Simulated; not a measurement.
# Ti4O5: how settings move the results, part 4 of 4

Aim, for Ti4O5: relax the cell with several choices of k mesh.

DFT PBE, scalar-relativistic, plane waves, PAW. The steps go on from the part before.

**6. Relaxing with k mesh 6×6×6**

input.yaml

```yaml
crystal:
  lattice:
    - [-3.3061679222, 3.3061679222, 2.0752854791]
    - [3.3061679222, -3.3061679222, 2.0752854791]
    - [3.3061679222, 3.3061679222, -2.0752854791]
  atoms:
    - { symbol: Ti, position: [0.6086975175, 0.2165475175, 0.825245035] }
    - { symbol: Ti, position: [0.2165475175, 0.3913024825, 0.60785] }
    - { symbol: Ti, position: [0.7834524825, 0.6086975175, 0.39215] }
    - { symbol: Ti, position: [0.3913024825, 0.7834524825, 0.174754965] }
    - { symbol: O, position: [0.908870145, 0.3107496375, 0.2196197825] }
    - { symbol: O, position: [0.3107496375, 0.091129855, 0.4018794925] }
    - { symbol: O, position: [0.6892503625, 0.908870145, 0.5981205075] }
    - { symbol: O, position: [0.091129855, 0.6892503625, 0.7803802175] }
    - { symbol: O, position: [0.5, 0.5, 0.0] }
basis:
  ecutwfc: 420
kpoints:
  mp_grid: { grid: [6, 6, 6] }
hamiltonian:
  xc: pbe
scf:
  occupations: { method: gaussian, width: 0.1 }
output:
  forces: true
  stress: true
  eigenvalues: true
relax:
  adjacent_minimum: "off"
  f_tol: 0.01
  max_steps: 60
  cell: { stress_tol: 0.05 }
```

Command:

```console
> dft run input.yaml --threads 2 --pin off --max-ram 5120MiB --backend cpu --events-out ev --progress --plain --runs-dir out
```

Output:

```text
Warning: RAYON_NUM_THREADS=2 ignored (pool sized by the plan → 2); use --threads N
Engine: dft, x86_64-unknown-linux-gnu
Pseudopotentials: kind: paw
Pseudopotential: Ti, paw, valence charge 12, recommended cutoff 420 eV (normal), Ti.paw
Pseudopotential: O, paw, valence charge 6, recommended cutoff 420 eV (normal), O.paw
Functional definition: PBE
  parameter kappa = 0.804
  parameter beta = 0.06672455060314922
  exchange = pbe_x(kappa = kappa, mu = beta*pi^2/3)
  correlation = pbe_c(beta = beta)
Crystal: 9 atoms, lattice volume = 90.738 Å³
Basis set: ecut = 420 eV, 1759 PW (Γ), exchange–correlation on 72×72×72 points (8 copies of the dense FFT grid, shifted against one another)
Bands: 48, of which v1, the nominal top of the filled ones, is band 39 counted from 1 (38 counted from 0)
Symmetry: 8 space group operations
Space group: I4/m (ITA 87), of the structure as read, at distance tolerance 4.5e-5 Å
k-points: 36 of 216
Non-local potential: Ti, projectors of the file, l = 0: 3, l = 1: 2, l = 2: 3, l = 3: 1
Non-local potential: O, projectors of the file, l = 0: 2, l = 1: 2, l = 2: 1
PAW form: soft (Blöchl's): semilocal exchange-correlation on the pseudo side does not see the compensation charge
PAW one-centre angular grid: Ti, 590 points (default); XC on 64 Gauss nodes
PAW one-centre angular grid: O, 110 points (default); XC on 64 Gauss nodes
Initial density: superposition of atomic densities (neutral atoms: chi_scale 0, normalization atom), corrected by the library's trained network
Initial wavefunctions: pseudopotential atomic-orbital guess
Functional: x = pbe(κ = 0.804, μ = 0.2195149727645171), c = pbe(β = 0.06672455060314922)
SCF iter   1: F=—  HF=-12847.818207 eV  |F-HF|=—  |Δ(HF+E_count)|=         —  Δρ=6.57e-3  dr2=1.56e-2  ethr=1.77e-3  ⟨swp⟩=4.3  Hψ=6400  notcnv=0
preconditioner: auto → LDOS  [metal: Δε(μ)=0.081 eV  Ē_g=10.134 eV  σ=0.100 eV  W_gap=0.43  n_scr=32 (ndim 8)  ℏωp=26.4 eV  f_vac=0.028  D(μ)=2.12/eV (n_scr^D=16)  β→1.0]
SCF iter   2: F=—  HF=-12847.819192 eV  |F-HF|=—  |Δ(HF+E_count)|=   9.86e-4  Δρ=2.04e-3  dr2=2.81e-3  ethr=2.00e-5  ⟨swp⟩=2.1  Hψ=3309  notcnv=0  defer=1
SCF iter   3: F=—  HF=-12847.818325 eV  |F-HF|=—  |Δ(HF+E_count)|=   8.67e-4  Δρ=9.43e-4  dr2=7.57e-4  ethr=3.61e-6  ⟨swp⟩=2.3  Hψ=3149  notcnv=0  defer=1
SCF iter   4: F=—  HF=-12847.818141 eV  |F-HF|=—  |Δ(HF+E_count)|=   1.84e-4  Δρ=1.67e-4  dr2=1.82e-5  ethr=9.71e-7  ⟨swp⟩=2.0  Hψ=2482  notcnv=0  defer=1
SCF iter   5: F=—  HF=-12847.818134 eV  |F-HF|=—  |Δ(HF+E_count)|=   6.17e-6  Δρ=4.05e-5  dr2=9.73e-7  ethr=2.33e-8  ⟨swp⟩=2.6  Hψ=3022  notcnv=0  defer=1
SCF iter   6: F=-12847.818135 eV  HF=-12847.818135 eV  |F-HF|=1.66e-8  |Δ(HF+E_count)|=   7.17e-8  Δρ=9.32e-6  dr2=5.52e-8  ethr=1.28e-10  ⟨swp⟩=12.4  Hψ=8174  notcnv=0
SCF 1 converged in 6 iterations: F = -12847.818135 eV  dr2 = 5.52e-8
relax step   1: F+E_penalty+E_count = -12847.81813457 eV  Δ(F+E_penalty+E_count) = +0.000e0 eV  max|allowed force component| = 1.305e-1 eV/Å  Δτ_max = 0.0000 Å  P = +2.501 GPa  Ω = 90.738 Å³  (6 SCF iters, dr2 threshold 1.00e-7 eV, accepted)
Crystal: 9 atoms, lattice volume = 91.378 Å³
Basis set: ecut = 420 eV, 1775 PW (Γ), exchange–correlation on 72×72×72 points (8 copies of the dense FFT grid, shifted against one another)
Initial density: handed on by an earlier stage of this run
Initial wavefunctions: those handed on with the density
iter 1 solved again at ethr=1.45e-6 eV; its pass at ethr=3.10e-3 eV (dr2=1.13e-3 eV) is discarded
SCF iter   1: F=—  HF=-12847.824477 eV  |F-HF|=—  |Δ(HF+E_count)|=         —  Δρ=1.17e-3  dr2=9.59e-4  ethr=1.45e-6  ⟨swp⟩=2.1  Hψ=8352  notcnv=0
preconditioner: auto → LDOS  [metal: Δε(μ)=0.088 eV  Ē_g=10.074 eV  σ=0.100 eV  W_gap=0.46  n_scr=32 (ndim 8)  ℏωp=26.3 eV  f_vac=0.029  D(μ)=2.21/eV (n_scr^D=16)  β→1.0]
SCF iter   2: F=—  HF=-12847.824491 eV  |F-HF|=—  |Δ(HF+E_count)|=   1.48e-5  Δρ=1.03e-3  dr2=8.04e-4  ethr=1.23e-6  ⟨swp⟩=2.0  Hψ=2997  notcnv=0
SCF iter   3: F=—  HF=-12847.824235 eV  |F-HF|=—  |Δ(HF+E_count)|=   2.57e-4  Δρ=1.92e-4  dr2=2.60e-5  ethr=1.03e-6  ⟨swp⟩=2.0  Hψ=2681  notcnv=0
SCF iter   4: F=—  HF=-12847.824231 eV  |F-HF|=—  |Δ(HF+E_count)|=   3.79e-6  Δρ=5.19e-5  dr2=2.10e-6  ethr=3.34e-8  ⟨swp⟩=2.0  Hψ=2557  notcnv=0
SCF iter   5: F=-12847.824231 eV  HF=-12847.824231 eV  |F-HF|=1.64e-8  |Δ(HF+E_count)|=   2.99e-7  Δρ=1.04e-5  dr2=6.24e-8  ethr=1.15e-9  ⟨swp⟩=7.2  Hψ=7171  notcnv=0
SCF 2 converged in 5 iterations: F = -12847.824231 eV  dr2 = 6.24e-8
relax step   2: F+E_penalty+E_count = -12847.82423055 eV  Δ(F+E_penalty+E_count) = -6.096e-3 eV  max|allowed force component| = 4.782e-2 eV/Å  Δτ_max = 0.0067 Å  P = +0.678 GPa  Ω = 91.378 Å³  energy of the carried Pulay correction = -2.649e-3 eV  (5 SCF iters, dr2 threshold 9.00e-7 eV, accepted)
Crystal: 9 atoms, lattice volume = 91.620 Å³
iter 1 solved again at ethr=1.88e-7 eV; its pass at ethr=3.10e-3 eV (dr2=1.47e-4 eV) is discarded
SCF iter   1: F=—  HF=-12847.824176 eV  |F-HF|=—  |Δ(HF+E_count)|=         —  Δρ=4.62e-4  dr2=1.26e-4  ethr=1.88e-7  ⟨swp⟩=2.3  Hψ=8157  notcnv=0
preconditioner: auto → LDOS  [metal: Δε(μ)=0.090 eV  Ē_g=10.056 eV  σ=0.100 eV  W_gap=0.48  n_scr=32 (ndim 8)  ℏωp=26.3 eV  f_vac=0.028  D(μ)=2.21/eV (n_scr^D=16)  β→1.0]
SCF iter   2: F=—  HF=-12847.824178 eV  |F-HF|=—  |Δ(HF+E_count)|=   2.20e-6  Δρ=4.05e-4  dr2=1.10e-4  ethr=1.61e-7  ⟨swp⟩=2.0  Hψ=2996  notcnv=0
SCF iter   3: F=—  HF=-12847.824148 eV  |F-HF|=—  |Δ(HF+E_count)|=   3.06e-5  Δρ=8.77e-5  dr2=5.38e-6  ethr=1.42e-7  ⟨swp⟩=2.0  Hψ=2551  notcnv=0
SCF iter   4: F=-12847.824147 eV  HF=-12847.824147 eV  |F-HF|=2.09e-7  |Δ(HF+E_count)|=   8.05e-7  Δρ=1.98e-5  dr2=3.01e-7  ethr=1.15e-9  ⟨swp⟩=3.8  Hψ=6705  notcnv=0
SCF 3 converged in 4 iterations: F = -12847.824147 eV  dr2 = 3.01e-7
relax step   3: F+E_penalty+E_count = -12847.82414685 eV  Δ(F+E_penalty+E_count) = +8.370e-5 eV  max|allowed force component| = 7.704e-3 eV/Å  Δτ_max = 0.0036 Å  P = -0.008 GPa  Ω = 91.620 Å³  energy of the carried Pulay correction = -3.644e-3 eV  (4 SCF iters, dr2 threshold 9.00e-7 eV, accepted)
[... 9 lines left out ...]
relax step   4: F+E_penalty+E_count = -12847.82840165 eV  Δ(F+E_penalty+E_count) = -4.255e-3 eV  max|allowed force component| = 7.815e-3 eV/Å  Δτ_max = 0.0000 Å  P = +0.067 GPa  Ω = 91.620 Å³  stress off target by 8.59e-2 GPa  SCF on the basis re-selected at this cell (its energy is not comparable with the rows above)  (6 SCF iters)
[... 10 lines left out ...]
relax step   5: F+E_penalty+E_count = -12847.82834312 eV  Δ(F+E_penalty+E_count) = +5.853e-5 eV  max|allowed force component| = 1.136e-2 eV/Å  Δτ_max = 0.0011 Å  P = +0.043 GPa  Ω = 91.637 Å³  energy of the carried Pulay correction = -6.711e-5 eV  (5 SCF iters, dr2 threshold 1.84e-8 eV, accepted)
[... 9 lines left out ...]
relax step   6: F+E_penalty+E_count = -12847.82819559 eV  Δ(F+E_penalty+E_count) = +1.475e-4 eV  max|allowed force component| = 1.004e-2 eV/Å  Δτ_max = 0.0010 Å  P = -0.039 GPa  Ω = 91.673 Å³  energy of the carried Pulay correction = -2.165e-4 eV  (5 SCF iters, dr2 threshold 8.06e-9 eV, accepted)
[... 9 lines left out ...]
relax step   7: F+E_penalty+E_count = -12847.82831534 eV  Δ(F+E_penalty+E_count) = -1.198e-4 eV  max|allowed force component| = 1.474e-4 eV/Å  Δτ_max = 0.0007 Å  P = +0.002 GPa  Ω = 91.649 Å³  energy of the carried Pulay correction = -1.183e-4 eV  (5 SCF iters, dr2 threshold 6.30e-9 eV, accepted)
iter 1 solved again at ethr=2.66e-8 eV; its pass at ethr=3.10e-3 eV (dr2=2.07e-5 eV) is discarded
SCF iter   1: F=—  HF=-12847.828435 eV  |F-HF|=—  |Δ(HF+E_count)|=         —  Δρ=3.56e-6  dr2=3.26e-9  ethr=2.66e-8  ⟨swp⟩=5.7  Hψ=12181  notcnv=0
SCF iter   2: F=—  HF=-12847.828427 eV  |F-HF|=—  |Δ(HF+E_count)|=   8.58e-6  Δρ=3.80e-6  dr2=1.02e-8  ethr=4.18e-12  ⟨swp⟩=3.9  Hψ=4418  notcnv=0
SCF iter   3: F=-12847.828427 eV  HF=-12847.828427 eV  |F-HF|=1.82e-11  |Δ(HF+E_count)|=   2.31e-9  Δρ=4.08e-7  dr2=7.30e-11  ethr=1.00e-12  ⟨swp⟩=7.4  Hψ=8402  notcnv=0
SCF 8 converged in 3 iterations: F = -12847.828427 eV  dr2 = 7.30e-11
relax step   8: F+E_penalty+E_count = -12847.82842662 eV  Δ(F+E_penalty+E_count) = -1.113e-4 eV  max|allowed force component| = 1.560e-4 eV/Å  Δτ_max = 0.0000 Å  P = +0.003 GPa  Ω = 91.649 Å³  stress off target by 3.68e-3 GPa  SCF on the basis re-selected at this cell (its energy is not comparable with the rows above)  (3 SCF iters)
basis re-selected at this cell: Δ(F+E_penalty+E_count) = -1.113e-4 eV, ΔP = +0.001 GPa vs the last step (what re-selecting the basis moved, of the pressure what is left beyond the Pulay correction that the steps carried, after the strain that the cell walked since its last selection, with what the two solves' SCF thresholds leave and, on support functions, any second-order correction that the steps lacked; it is no measure of the basis error at this ecutwfc). This SCF's stress stands 3.68e-3 GPa from its target on what of the cell is left free (relax.cell.stress_tol is 5.00e-2 GPa) and its largest allowed force component is 1.56e-4 eV/Å (relax.f_tol is 1.00e-2 eV/Å): within both
SCF converged after 3 iterations
Free energy (F): -12847.828427 eV
Harris-Foulkes:  -12847.828427 eV  (|F-HF|=1.82e-11)
Internal energy: -12847.817447 eV  (E = F + TS)
E sigma→0 (E₀):  -12847.822937 eV
Entropy (-TS):   -0.010979 eV (-1.220 meV/atom)
Fermi energy:    15.097133 eV
--- Per-component energies (eV) ---
  E_band       = -530.708738
  E_kinetic    = 1978.939853
  E_local      = -4609.931080  (includes V_loc(G=0)·N_el)
  E_nonlocal   = 271.041439
  E_hartree    = 1828.819554
  E_xc         = -764.273278
  E_vxc        = -966.416474  (∫ρ·V_xc dr)
  E_paw        = -4981.347795  (= ΣΔE_a)
  E_vpaw       = -861.994152  (= ΣTr[D̂ρ^β])
  E_aug_tail   = 0.012615  (compensation charges beyond the density's cutoff)
  E_ewald      = -6571.078755
  E_smearing   = -0.010979  (= −TS)
  E_closure    = 0.000000  (closes the sum)
  Σ components = -12847.828427   (vs F -12847.828427, Δ=0.00e0)
--- Forces (eV/Å), atoms counted from 1 ---
  atom   1  Ti    -0.00015600     0.00005478     0.00000000
  atom   2  Ti    -0.00005478    -0.00015600     0.00000000
  atom   3  Ti     0.00005478     0.00015600     0.00000000
  atom   4  Ti     0.00015600    -0.00005478     0.00000000
  atom   5  O     -0.00009560     0.00014541     0.00000000
  atom   6  O     -0.00014541    -0.00009560    -0.00000000
  atom   7  O      0.00014541     0.00009560    -0.00000000
  atom   8  O      0.00009560    -0.00014541     0.00000000
  atom   9  O      0.00000000     0.00000000    -0.00000000
  max |Σ_I F_I| component: 4.34e-19 eV/Å
--- Stress (GPa, compression-positive) ---
        0.002582      -0.000000       0.000000
        0.000000       0.002582       0.000000
        0.000000       0.000000       0.003684
  P = ⅓ Tr σ = 0.0029 GPa (0.029 kbar)
--- Band table (eV; the first three rows and the last of 36) ---
  k-point 0: bands = ["-43.1335", "-43.0253", "-43.0119", "-43.0119", "-19.7214", "-19.5783", "-19.5715", "-19.5715", "-19.4932", "-19.4932", "-19.3449", "-19.3350", "-19.2513", "-19.2000", "-19.1291", "-19.1291", "-6.5618", "-5.5487", "-5.5487", "-5.3485", "-5.1758", "7.3025", "7.3635", "7.3635", "7.6279", "7.6997", "8.2412", "8.2412", "8.4620", "8.7235", "8.7235", "8.8008", "9.2763", "10.3145", "10.3893", "10.3893", "13.9749", "13.9749", "14.4426", "14.9313", "15.2786", "15.6338", "15.6338", "15.6564", "15.6564", "15.9039", "16.2585", "16.9385"]
  k-point 1: bands = ["-43.1273", "-43.0374", "-43.0116", "-43.0064", "-19.7237", "-19.5939", "-19.5675", "-19.5390", "-19.5067", "-19.4942", "-19.3358", "-19.3256", "-19.2488", "-19.2045", "-19.1575", "-19.1232", "-6.4689", "-5.6039", "-5.5574", "-5.3871", "-5.1699", "7.0844", "7.2503", "7.6102", "7.6296", "7.8410", "8.2509", "8.3156", "8.5100", "8.7042", "8.7922", "9.1126", "9.1961", "9.9570", "10.2116", "10.3209", "13.5787", "13.9117", "14.5093", "15.0184", "15.3175", "15.5020", "15.6227", "15.7089", "15.9856", "16.0716", "16.4577", "16.8478"]
  k-point 2: bands = ["-43.1101", "-43.0599", "-43.0110", "-43.0018", "-19.7181", "-19.6387", "-19.5282", "-19.5190", "-19.4962", "-19.4947", "-19.3346", "-19.2877", "-19.2683", "-19.2187", "-19.2103", "-19.1101", "-6.2357", "-5.6965", "-5.5971", "-5.4851", "-5.1816", "7.0754", "7.2497", "7.6351", "7.7099", "7.9839", "8.2898", "8.3617", "8.4056", "8.8656", "8.9672", "9.0991", "9.3948", "9.4936", "9.9703", "10.2038", "12.9093", "13.8033", "14.5269", "15.2127", "15.2845", "15.5458", "15.6626", "15.9321", "16.2230", "16.2951", "16.6451", "16.8476"]
  k-point 35: bands = ["-43.0714", "-43.0714", "-43.0254", "-43.0150", "-19.7455", "-19.6243", "-19.5785", "-19.4908", "-19.4908", "-19.3799", "-19.3414", "-19.3414", "-19.2629", "-19.2629", "-19.2338", "-19.0756", "-5.7510", "-5.7028", "-5.7028", "-5.6984", "-5.3323", "7.1436", "7.1436", "7.2948", "7.3018", "7.5868", "8.8237", "9.0231", "9.0231", "9.0298", "9.0298", "9.3750", "9.5175", "9.6044", "9.6044", "9.8157", "12.5942", "13.0499", "13.7675", "14.4811", "14.4811", "16.3023", "16.3545", "16.3545", "16.6164", "16.6451", "16.6451", "16.6766"]
--- Relaxed structure (6 steps of the walk, 6 accepted, 2 SCFs on fresh bases) ---
  F+E_penalty+E_count = -12847.82842662 eV   max|allowed force component| = 1.560e-4 eV/Å   (the final SCF, on the basis selected at the relaxed cell)
  cell:  # Å, volume = 91.6493 Å³
    - [-3.316999177222434, 3.316999177222434, 2.082467533137381]
    - [3.316999177222434, -3.316999177222434, 2.082467533137381]
    - [3.316999177222434, 3.316999177222434, -2.082467533137381]
  atoms:
    - { symbol: Ti, position: [0.6083692456543807, 0.2163021581590809, 0.8246714038134616] }
    - { symbol: Ti, position: [0.2163021581590809, 0.39163075434561934, 0.6079329125047003] }
    - { symbol: Ti, position: [0.7836978418409191, 0.6083692456543808, 0.39206708749529984] }
    - { symbol: Ti, position: [0.3916307543456193, 0.7836978418409191, 0.1753285961865384] }
    - { symbol: O, position: [0.9082170199768216, 0.3092813551513799, 0.21749837512820167] }
    - { symbol: O, position: [0.30928135515138, 0.0917829800231784, 0.40106433517455836] }
    - { symbol: O, position: [0.6907186448486201, 0.9082170199768218, 0.5989356648254417] }
    - { symbol: O, position: [0.09178298002317843, 0.69071864484862, 0.7825016248717984] }
    - { symbol: O, position: [0.5, 0.5, -4.554627551018349e-22] }
```

It took 85 s on 2 threads of Intel Xeon at 2.50GHz (Skylake/Cascade Lake), shared host; peak memory 0.49 GiB.

Step by step:

```
step  energy from step 1 (eV/cell)  largest force component (eV/Å)  pressure (GPa)  volume (Å³)
   1                        0.0000                          0.1305            2.50        90.74
   2                       -0.0061                          0.0478            0.68        91.38
   3                       -0.0060                          0.0077           -0.01        91.62
   4                       -0.0103                          0.0078            0.07        91.62
   5                       -0.0102                          0.0114            0.04        91.64
   6                       -0.0101                          0.0100           -0.04        91.67
   7                       -0.0102                          0.0001            0.00        91.65
   8                       -0.0103                          0.0002            0.00        91.65
```

Step 1 is the start. Steps 4, 8 each repeat the geometry before them on a plane-wave basis chosen anew, so the energy can jump there without any move.

Lengths and angles in the start's conventional setting:

|  | before | after | change |
| --- | --- | --- | --- |
| a (Å) | 6.612 | 6.634 | +0.3 % |
| b (Å) | 6.612 | 6.634 | +0.3 % |
| c (Å) | 4.151 | 4.165 | +0.3 % |
| volume (Å³/atom) | 10.08 | 10.18 | +1.0 % |
| shortest distance (Å) | 2.007 | 2.015 | +0.4 % |
| space group (0.01 Å) | I4/m | I4/m | same |

Forces and stress were held to the start's 8 operations: a distortion of lower symmetry was not tested.

Result: -1427.5359 eV/atom at zero smearing, volume 10.18 Å³/atom and no gap on the mesh.

**7. Summary: the k mesh of a full relaxation**

Each run relaxed cell and atoms to zero pressure from the same start. Lengths are those of the conventional cell, space group I4/m.

```
  k mesh  a (Å)  c (Å)  volume (Å³/atom)  volume against 10×10×10  gap on the mesh (eV)  CPU time
   1×1×1  6.283  5.814             12.75                  +25.1 %                 metal   1.7 min
   2×2×2  6.688  4.075             10.13                   -0.7 %                 metal      53 s
   4×4×4  6.650  4.145             10.18                   -0.1 %                 metal      58 s
   6×6×6  6.634  4.165             10.18                   -0.1 %                 metal   2.7 min
10×10×10  6.633  4.170             10.19                   +0.0 %                 metal   9.1 min
```

Times: CPU seconds on a shared machine, a rough guide.

**8. Summary of results**

What follows sums up all 4 parts.

```
                          quantity                                                                    value
relaxed volume by k mesh (Å³/atom)  1×1×1: 12.75; 2×2×2: 10.13; 4×4×4: 10.18; 6×6×6: 10.18; 10×10×10: 10.19
```

What this shows: The relaxed volumes span 25.9 %. From 4×4×4 on the volume holds to 0.5 %, at 0.11 of the time of the best run. The final runs have no spin polarisation, so a magnetic state may lie lower.
